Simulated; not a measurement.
# HfVF6: densities and their differences

Aim: see in HfVF6 how the density differs from that of free atoms, which states sit where, where a hole goes, how the functional moves the density and how compression changes the bonding charge. The geometry is as listed and is not relaxed.

Computed with an electronic-structure code (DFT r2SCAN, scalar-relativistic, plane waves, PAW, unless a step's input says otherwise).

## (1) The starting structure

Symmetry: Fm-3m, No. 225, cubic system. Conventional cell: a = 8.042 Å, b = 8.042 Å, c = 8.042 Å, α = 90.00°, β = 90.00°, γ = 90.00°. Hf (site symmetry m-3m) is surrounded by 6 F at 1.97 Å. Around V (site symmetry m-3m) lie 6 F at 2.05 Å. Around F (site symmetry 4mm) lie 1 Hf at 1.97 Å and 1 V at 2.05 Å.

As a file:

```cif
data_structure
_symmetry_space_group_name_H-M 'P 1'
_symmetry_Int_Tables_number 1
_cell_length_a 5.6866
_cell_length_b 5.6866
_cell_length_c 5.6866
_cell_angle_alpha 60.000
_cell_angle_beta 60.000
_cell_angle_gamma 60.000
_cell_volume 130.03
loop_
_atom_site_label
_atom_site_type_symbol
_atom_site_fract_x
_atom_site_fract_y
_atom_site_fract_z
_atom_site_occupancy
Hf1 Hf 0.00000 0.00000 0.00000 1
V1 V 0.50000 0.50000 0.50000 1
F1 F 0.24491 0.24491 0.75509 1
F2 F 0.75509 0.75509 0.24491 1
F3 F 0.75509 0.24491 0.24491 1
F4 F 0.24491 0.75509 0.75509 1
F5 F 0.24491 0.75509 0.24491 1
F6 F 0.75509 0.24491 0.75509 1
```

The structure comes from the Crystallography Open Database.

## (2) Self-consistent density

Contents of input.yaml:

```yaml
crystal:
  lattice:
    - [0.0, 4.021, 4.021]
    - [4.021, 0.0, 4.021]
    - [4.021, 4.021, 0.0]
  atoms:
    - { symbol: Hf, position: [0.0, 0.0, 0.0] }
    - { symbol: V, position: [0.5, 0.5, 0.5], spin: 2.0 }
    - { symbol: F, position: [0.24491, 0.24491, 0.75509] }
    - { symbol: F, position: [0.75509, 0.75509, 0.24491] }
    - { symbol: F, position: [0.75509, 0.24491, 0.24491] }
    - { symbol: F, position: [0.24491, 0.75509, 0.75509] }
    - { symbol: F, position: [0.24491, 0.75509, 0.24491] }
    - { symbol: F, position: [0.75509, 0.24491, 0.75509] }
magnetization:
  spin_polarized: true
basis:
  ecutwfc: 500
  fft_grid_basis: typed
kpoints:
  mp_grid: { grid: [6, 6, 6] }
hamiltonian:
  xc: r2scan
  pseudopotentials: { kind: paw }
scf:
  occupations: { method: gaussian, width: 0.05 }
output:
  forces: true
  stress: true
  eigenvalues: true
  bader: true
  write_density: true
  volumetric_format: npy
  populations: true
  elf: true
```

Command:

```
dft run input.yaml --threads 2 --pin off --max-ram 4096MiB --backend cpu --events-out ev --progress --plain --runs-dir out
```

The program printed, cut to the lines that bear on the results:

```text
Warning: RAYON_NUM_THREADS=2 ignored (pool sized by the plan → 2); use --threads N
[...]
Pseudopotentials: kind: paw
Pseudopotential: Hf, paw, valence charge 26, recommended cutoff 500 eV (meta_gga), Hf.paw
Pseudopotential: V, paw, valence charge 13, recommended cutoff 500 eV (meta_gga), V.paw
Pseudopotential: F, paw, valence charge 7, recommended cutoff 500 eV (meta_gga), F.paw
Functional definition: r2SCAN
[...]
Crystal: 8 atoms, lattice volume = 130.027 Å³
Basis set: ecut = 500 eV, 3287 PW (Γ), exchange–correlation on 180×180×180 points (64 copies of the dense FFT grid, shifted against one another)
Bands: 50, of which v1, the nominal top of the filled ones, is band 41 counted from 1 (40 counted from 0)
[...]
  site symbol       q [e]    m [muB]
     0     Hf     24.1724     0.0521
     1      V     11.7416     2.8975
     2      F      7.4835     0.0062
     3      F      7.4835     0.0062
     4      F      7.4835     0.0062
     5      F      7.4835     0.0062
     6      F      7.4835     0.0062
     7      F      7.4835     0.0062
  spilling = 0.002284 (of n_electrons = 81.000000)
--- Bader charges: 8 sites ---
  site symbol  charge [e]  shift [e]    m [muB]
     0     Hf      2.9149     0.0083     0.0389
     1      V      1.6743     0.0018     2.7222
     2      F     -0.7649     0.0011     0.0398
     3      F     -0.7649     0.0011     0.0398
     4      F     -0.7649     0.0011     0.0398
     5      F     -0.7649     0.0011     0.0398
     6      F     -0.7649     0.0011     0.0398
     7      F     -0.7649     0.0011     0.0398
  estimated error of the sums over rays = 1.7e-4 e
```

Wall time 99 s (2 threads of Arm Neoverse N1, shared host); peak memory 0.98 GiB.

## (3) The fields of the base run

Axes a, b and c in the maps are those of this run's conventional cell (a, b, c = 8.042, 8.042, 8.042 Å).

Density in a lattice plane of the grid's cell (edges 8.04 and 8.04 Å, at 0.000 of the third edge), which holds Hf and V and F.

Ten even steps from '0' (0.01 e/Å³) to '9' (35.53 e/Å³):
```
530001100001210000110003
000000000000000000000000
000000000000000000000000
210000000000100000000001
320000000002320000000002
100000000001210000000000
000000000000000000000000
000000000000000000000000
210000110003530001100001
420001320016961002310002
210000110003530001100001
000000000000000000000000
000000000000000000000000
100000000001210000000000
320000000002320000000002
210000000000100000000001
000000000000000000000000
000000000000000000000000
530001100001210000110003
961002310002420001320016
```
Columns run along the first of these edges and rows up along the second, over one cell in 24 and 20 even steps from the bottom left corner. Atoms in the plane (fractional): Hf at (0.00, 0.00), Hf at (0.50, 0.50), V at (0.00, 0.50), V at (0.50, 0.00), F at (0.00, 0.24), F at (0.50, 0.74), F at (0.00, 0.76), F at (0.50, 0.26), F at (0.24, 0.00), F at (0.74, 0.50), F at (0.26, 0.50), F at (0.76, 0.00).

ELF in the same plane.

Ten even steps from '0' (0.00) to '9' (0.85):
```
996189997048884079998169
541048872012121027884014
543002310024542001320034
898400000389998300000489
589610001698589610001698
998300000489898400000389
542001320034543002310024
121027884014541048872012
884079998169996189997048
884098578289898287589048
884079998169996189997048
121027884014541048872012
542001320034543002310024
998300000489898400000389
589610001698589610001698
898400000389998300000489
543002310024542001320034
541048872012121027884014
996189997048884079998169
898287589048884098578289
```
Columns run along the first of these edges and rows up along the second, over one cell in 24 and 20 even steps from the bottom left corner. Atoms in the plane (fractional): Hf at (0.00, 0.00), Hf at (0.50, 0.50), V at (0.00, 0.50), V at (0.50, 0.00), F at (0.00, 0.24), F at (0.50, 0.74), F at (0.00, 0.76), F at (0.50, 0.26), F at (0.24, 0.00), F at (0.74, 0.50), F at (0.26, 0.50), F at (0.76, 0.00).

Both are smooth fields of the valence electrons: close to the nuclei they are not physical.

Spin density (up less down) in a lattice plane of the grid's cell (edges 8.04 and 8.04 Å, at 0.000 of the third edge), which holds Hf and V and F.

Values in e/Å³, 12 rows by 12 columns:
```
0.00 0.01 0.00 0.00 0.01 0.21 0.06 0.21 0.01 0.00 0.00 0.01
0.00 0.00 0.00 0.00 0.00 0.01 0.00 0.01 0.00 0.00 0.00 0.00
0.00 0.00 0.00 0.00 0.00 0.00 0.00 0.00 0.00 0.00 0.00 0.00
0.00 0.01 0.00 0.00 0.00 0.00 0.00 0.00 0.00 0.00 0.00 0.01
0.06 0.21 0.01 0.00 0.00 0.01 0.00 0.01 0.00 0.00 0.01 0.21
3.71 0.06 0.00 0.00 0.00 0.00 0.00 0.00 0.00 0.00 0.00 0.06
0.06 0.21 0.01 0.00 0.00 0.01 0.00 0.01 0.00 0.00 0.01 0.21
0.00 0.01 0.00 0.00 0.00 0.00 0.00 0.00 0.00 0.00 0.00 0.01
0.00 0.00 0.00 0.00 0.00 0.00 0.00 0.00 0.00 0.00 0.00 0.00
0.00 0.00 0.00 0.00 0.00 0.01 0.00 0.01 0.00 0.00 0.00 0.00
0.00 0.01 0.00 0.00 0.01 0.21 0.06 0.21 0.01 0.00 0.00 0.01
0.00 0.00 0.00 0.00 0.00 0.06 3.71 0.06 0.00 0.00 0.00 0.00
```
Columns run along the first of these edges and rows up along the second, over one cell in 12 and 12 even steps from the bottom left corner. Atoms in the plane (fractional): Hf at (0.00, 0.00), Hf at (0.50, 0.50), V at (0.00, 0.50), V at (0.50, 0.00), F at (0.00, 0.24), F at (0.50, 0.74), F at (0.00, 0.76), F at (0.50, 0.26), F at (0.24, 0.00), F at (0.74, 0.50), F at (0.26, 0.50), F at (0.76, 0.00).

Maxima of ELF outside the ion cores: 0.83 in the shell around F, 0.6 Å from F.

The reference for the deformation density is the superposition of neutral spherical atoms (taken from a run stopped after its first cycle, not shown).

Deformation density: the crystal less neutral atoms. These are valence pseudo-densities (PAW): inside the atomic spheres they are not the true ones.

Deformation density in a lattice plane of the grid's cell (edges 5.69 and 5.69 Å, at 0.245 of the third edge), which holds F.

Ten even steps from '0' (-105.28 × 10⁻³ e/Å³) to '9' (205.04 × 10⁻³ e/Å³):
```
123443332222333343210000
135665433222234566642000
136888754322234579885210
136987985422224689779621
124797667532223576679742
223479977642222367699753
222345677643222235677653
322233444432222223444443
322223333332222222233333
322222333222222222222233
333333332222222333222222
233333333222233455432222
233333333322234577653322
233333333332334676675433
333333333333333588688543
323333333333233469769753
322233333333222346899853
222223333333222223578753
222222333333222222233332
122233333232333222111111
```
Columns run along the first of these edges and rows up along the second, over one cell in 24 and 20 even steps from the bottom left corner. Atoms in the plane (fractional): F at (0.24, 0.76), F at (0.76, 0.24), F at (0.76, 0.76).

- F–Hf (1.97 Å): Δρ is +0.006 e/Å³ at the midpoint: little charge gathers at the midpoint.
- Outside the cores the largest gain is 0.25 e/Å³, at the edge of the F core regions, and the largest loss 0.12 e/Å³, at the edge of the Hf core regions.
- The rearranged charge, half the integral of |Δρ|, is about 0.28 e an atom.
- Bader charges: Hf +2.92, V +1.67 and F −0.77 e.

**Does the calculation give a gap?**

It is gapped, with a Kohn–Sham gap of 2.4 eV on the k-point mesh.

## (4) Energy-resolved densities and projections

The windows are set from the levels of the base run, in eV from its Fermi level.

Contents of input.yaml:

```yaml
crystal:
  lattice:
    - [0.0, 4.021, 4.021]
    - [4.021, 0.0, 4.021]
    - [4.021, 4.021, 0.0]
  atoms:
    - { symbol: Hf, position: [0.0, 0.0, 0.0], spin: 0.02 }
    - { symbol: V, position: [0.5, 0.5, 0.5], spin: 2.24 }
    - { symbol: F, position: [0.24491, 0.24491, 0.75509], spin: 0.01 }
    - { symbol: F, position: [0.75509, 0.75509, 0.24491], spin: 0.01 }
    - { symbol: F, position: [0.75509, 0.24491, 0.24491], spin: 0.01 }
    - { symbol: F, position: [0.24491, 0.75509, 0.75509], spin: 0.01 }
    - { symbol: F, position: [0.24491, 0.75509, 0.24491], spin: 0.01 }
    - { symbol: F, position: [0.75509, 0.24491, 0.75509], spin: 0.01 }
magnetization:
  spin_polarized: true
basis:
  ecutwfc: 500
  fft_grid_basis: typed
kpoints:
  mp_grid: { grid: [6, 6, 6] }
hamiltonian:
  xc: r2scan
  pseudopotentials: { kind: paw }
scf:
  occupations: { method: gaussian, width: 0.05 }
  n_extra_bands: 11
output:
  forces: true
  stress: false
  eigenvalues: true
  bader: false
  write_density: false
  volumetric_format: npy
  populations: true
  band_densities:
    - { e_range: [-1.8, -1.19] }
    - { e_range: [1.18, 1.79] }
    - { e_range: [-1.55, -1.17] }
    - { e_range: [-9.68, -7.16] }
    - { e_range: [-10.92, -9.96] }
    - { e_range: [-15.2, -15.07] }
  dos:
    e_range: [-30, 8]
    de: 0.02
    method: { smearing: { sigma: 0.03, scheme: gaussian } }
    projected: { site_lists: { F: [F], Hf: [Hf], V: [V] } }
checkpoint:
  read: start.run
  write: ck
  compress: false
  write_wavefunctions: false
  write_every: 100000
```

Command:

```
dft run input.yaml --threads 2 --pin off --max-ram 4096MiB --backend cpu --events-out ev --progress --plain --runs-dir out
```

The program printed, cut to the lines that bear on the results:

```text
Warning: checkpoint.read: spin seed differs: saved 0947708fd468…, current 0b2bdf10b869…; the loaded state replaces the seed-built initial guess (but the starting_ns of a DFT+U solve that opens without the state's occupation matrices), so the run may converge into the producing seed's [...]
Warning: RAYON_NUM_THREADS=2 ignored (pool sized by the plan → 2); use --threads N
scf.n_extra_bands = 11 over 41 filled bands (N_el = 81.0): the run solves 52 bands
[...]
Pseudopotentials: kind: paw
Pseudopotential: Hf, paw, valence charge 26, recommended cutoff 500 eV (meta_gga), Hf.paw
[...]
  spilling = 0.002284 (of n_electrons = 81.000000)
--- Band densities, each state counted as filled ---
  window                                       electrons  max residual (eV)  cut levels
  e_range: [-1.8, -1.19]             3.000000 + 0.000000             4.7e-6           0
  e_range: [1.18, 1.79]              0.069444 + 0.912037             4.5e-4           0
  e_range: [-1.55, -1.17]            3.000000 + 0.000000             4.7e-6           0
  e_range: [-9.68, -7.16]          15.000000 + 15.000000             4.7e-6           0
  e_range: [-10.92, -9.96]           3.000000 + 3.000000             9.6e-7           0
  e_range: [-15.2, -15.07]           7.000000 + 7.000000             4.8e-7           0
```

It took 22 s on 2 threads of Arm Neoverse N1, shared host; peak memory 0.95 GiB.

```tsv
window (eV from the valence-band maximum)	what it holds	states a cell (as electrons)	main Löwdin character
−14.00 to −13.87 eV	a separate group of bands (semicore or deep states)	14.00	Hf 4f (over 95 %)
−9.7 to −8.8 eV	a separate group of bands	6.00	F 2p (85 %)
−8.5 to −6.0 eV	a separate group of bands	30.00	F 2p (95 %)
−0.6 to 0.0 eV	the top of the valence band	3.00	V 3d (95 %)
−0.35 to +0.03 eV	the whole upper valence band	3.00	V 3d (95 %)
+2.4 to +3.0 eV	the bottom of the conduction band	0.98	Hf 5d (60 %), V 3d (20 %) and F 2p (10 %)
```

Density of the top of the valence band, scaled to one electron a cell, in a lattice plane of the grid's cell (edges 5.69 and 5.69 Å, at 0.245 of the third edge), which holds F.

Ten even steps from ' ' (-0.01 × 10⁻³ per Å³) to '@' (29.83 × 10⁻³ per Å³):
```
                                                
                                                
        ..::..                  ::::..          
        ..==++::      ....      ::++++..        
        ::++++--      ..::..      ::++++::      
        ..--++::      ::--==::..    ::++==..    
            ....      ::++##**--..    ....      
                      ::++%%@@##--..            
                      ..--**@@%%**--..          
                      ..::--==++==--::..        
                        ......::::......        
                                                
                                                
                                ..::::..        
                                ::++++++::      
                                  --====--..    
                                    ........    
                                                
                                                
                                                
```
Columns run along the first of these edges and rows up along the second, over one cell in 24 and 20 even steps from the bottom left corner. Atoms in the plane (fractional): F at (0.24, 0.76), F at (0.76, 0.24), F at (0.76, 0.76).

Löwdin projections on the PAW files' atomic orbitals give V 3d (95 %). In space (atomic cells sized by Bader volumes) the density divides as V about 80 %, F about 20 % and Hf little. It nearly vanishes midway along F–Hf contacts. It nearly vanishes midway along F–V contacts. Its net spin polarisation is +100 % (up less down). The states are tightly held on the atoms.

(Continued in part 2 of 4.)
